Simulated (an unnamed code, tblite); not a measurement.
TiNCl: GFN2-xTB, run from Python

These are simulated results from tblite 0.8.0, not measurements. The cell began as a measured structure and was relaxed with r2SCAN+rVV10 in plane waves (unnamed code). All runs are without spin polarisation.

Space group Pmmn (No. 59), orthorhombic; a = 3.254 Å, b = 3.922 Å, c = 7.800 Å in the conventional setting, 16.59 Å³ an atom. Ti is surrounded by 4 N at 1.99–2.00 Å and 2 Cl at 2.45 Å and 4 Ti at 2.98 Å; N is surrounded by 4 Ti at 1.99–2.00 Å; Cl is surrounded by 2 Ti at 2.45 Å.

tblite solves periodic systems at the zone centre alone, so the script builds a cluster of 3×3×1 conventional cells (54 atoms), which folds in a coarse mesh of k points.

run.py reads:

```python
import json
from ase import Atoms
from ase.build import make_supercell
from ase.units import Bohr, GPa, Hartree
from tblite.interface import Calculator

atoms = Atoms(['Ti', 'Ti', 'N', 'N', 'Cl', 'Cl'],
              cell=[[3.2540613, 0.0, 0.0], [0.0, 3.92187526, 0.0], [0.0, 0.0, 7.8004743]],
              scaled_positions=[[0.0, 0.5, 0.099103008], [0.5, 0.0, 0.900896992], [0.5, 0.5, 0.952118669], [0.0, 0.0, 0.047881331], [0.5, 0.5, 0.33354393], [0.0, 0.0, 0.66645607]],
              pbc=True)
cluster = make_supercell(atoms, [[3, 0, 0], [0, 3, 0], [0, 0, 1]])
calc = Calculator('GFN2-xTB', cluster.numbers, cluster.positions / Bohr, lattice=cluster.cell[:] / Bohr, periodic=cluster.pbc)
calc.set('temperature', 0.02 / Hartree)
calc.set('max-iter', 150)
res = calc.singlepoint()
levels = res.get('orbital-energies') * Hartree
nv = round(res.get('orbital-occupations').sum() / 2)
cells = len(cluster) // len(atoms)
out = {'energy_per_cell': res.get('energy') * Hartree / cells, 'homo': levels[nv - 1], 'lumo': levels[nv],
       'stress': (-res.get('virial') * Hartree / cluster.get_volume() / GPa).tolist(), 'charges': res.get('charges')[:len(atoms)].tolist(), 'electrons': 2 * nv / cells}
json.dump(out, open('results.json', 'w'))
for key, value in out.items():
    print(key, value)
```

Command: `python run.py`.

What it printed:

```
------------------------------------------------------------
  cycle        total energy    energy error   density error
------------------------------------------------------------
      1     -155.7419370277  -1.5628613E+02   5.7876742E-01
      2     -144.9026150341   1.0839322E+01   8.5461119E-01
      3     -161.5331994412  -1.6630584E+01   3.1034369E-01
      4     -165.0664021462  -3.5332027E+00   3.6464424E-02
      5     -165.0915806203  -2.5178474E-02   2.5616517E-02
      6     -165.0944949916  -2.9143713E-03   1.6893234E-02
      7     -165.0958489763  -1.3539847E-03   1.1002707E-02
      8     -165.0988704316  -3.0214553E-03   7.9891412E-03
      9     -165.1013818364  -2.5114048E-03   4.3353676E-03
     10     -165.1014545178  -7.2681380E-05   3.8882816E-03
     11     -165.1018023549  -3.4783703E-04   2.9312504E-03
     12     -165.1021385631  -3.3620820E-04   1.5918446E-03
     13     -165.1020924554   4.6107614E-05   1.7380368E-03
     14     -165.1021660815  -7.3626058E-05   6.2431708E-04
     15     -165.1021778366  -1.1755130E-05   7.9021481E-05
     16     -165.1021779849  -1.4826776E-07   5.0207797E-05
     17     -165.1021780552  -7.0254146E-08   3.3917690E-05
     18     -165.1021780771  -2.1976092E-08   1.5040002E-05
------------------------------------------------------------

energy_per_cell -499.1843445689553
homo -11.515193937312464
lumo -11.417805278220802
stress [[-2.0270876652331697, -4.2613642882057126e-07, 9.195317063228823e-07], [-4.2613642878057066e-07, -5.567855898554847, -5.169685447136067e-06], [9.195317063092699e-07, -5.169685447490693e-06, -8.447510638496329]]
charges [0.5431242942287542, 0.5431756834038708, -0.416669738635447, -0.4166872441097895, -0.12643993756362681, -0.12644486500772487]
electrons 32.0
```

The cycle table is in hartree for the whole cluster, and the lines after it are in eV (the energy for one cell). The printed stress is in GPa and positive in compression, and the pressure is its mean diagonal.

GFN2-xTB gives a gap of 0.10 eV. On the same cell, plane-wave PBE (unnamed code, 8×6×4 k points and the special points) gives a gap of 0.61 eV and r2SCAN a gap of 0.88 eV; on shared hosts these took about 10 and 25 core-seconds on the 6-atom cell. Semilocal gaps usually lie below measured ones.

The same script was run on cells scaled at fixed shape and fractional coordinates:

```json
{"volume (Å³/atom)": "14.60", "energy (meV/atom)": "-11.1", "pressure (GPa, positive in compression)": "4.77", "gap (eV)": "0.01"}
{"volume (Å³/atom)": "15.60", "energy (meV/atom)": "-21.1", "pressure (GPa, positive in compression)": "-1.21", "gap (eV)": "0.05"}
{"volume (Å³/atom)": "16.59", "energy (meV/atom)": "0.0", "pressure (GPa, positive in compression)": "-5.35", "gap (eV)": "0.10"}
{"volume (Å³/atom)": "17.59", "energy (meV/atom)": "42.8", "pressure (GPa, positive in compression)": "-8.30", "gap (eV)": "0.14"}
{"volume (Å³/atom)": "18.58", "energy (meV/atom)": "101.1", "pressure (GPa, positive in compression)": "-10.37", "gap (eV)": "0.18"}
```

A Birch-Murnaghan fit puts the minimum at 15.37 Å³/atom, 7.4 % below the given cell, with a bulk modulus of 82.5 GPa at fixed shape.

xTB was fitted mostly to molecules, and a small cluster samples few k points, so gaps, pressures and kinks along a curve can be far from a solid's.
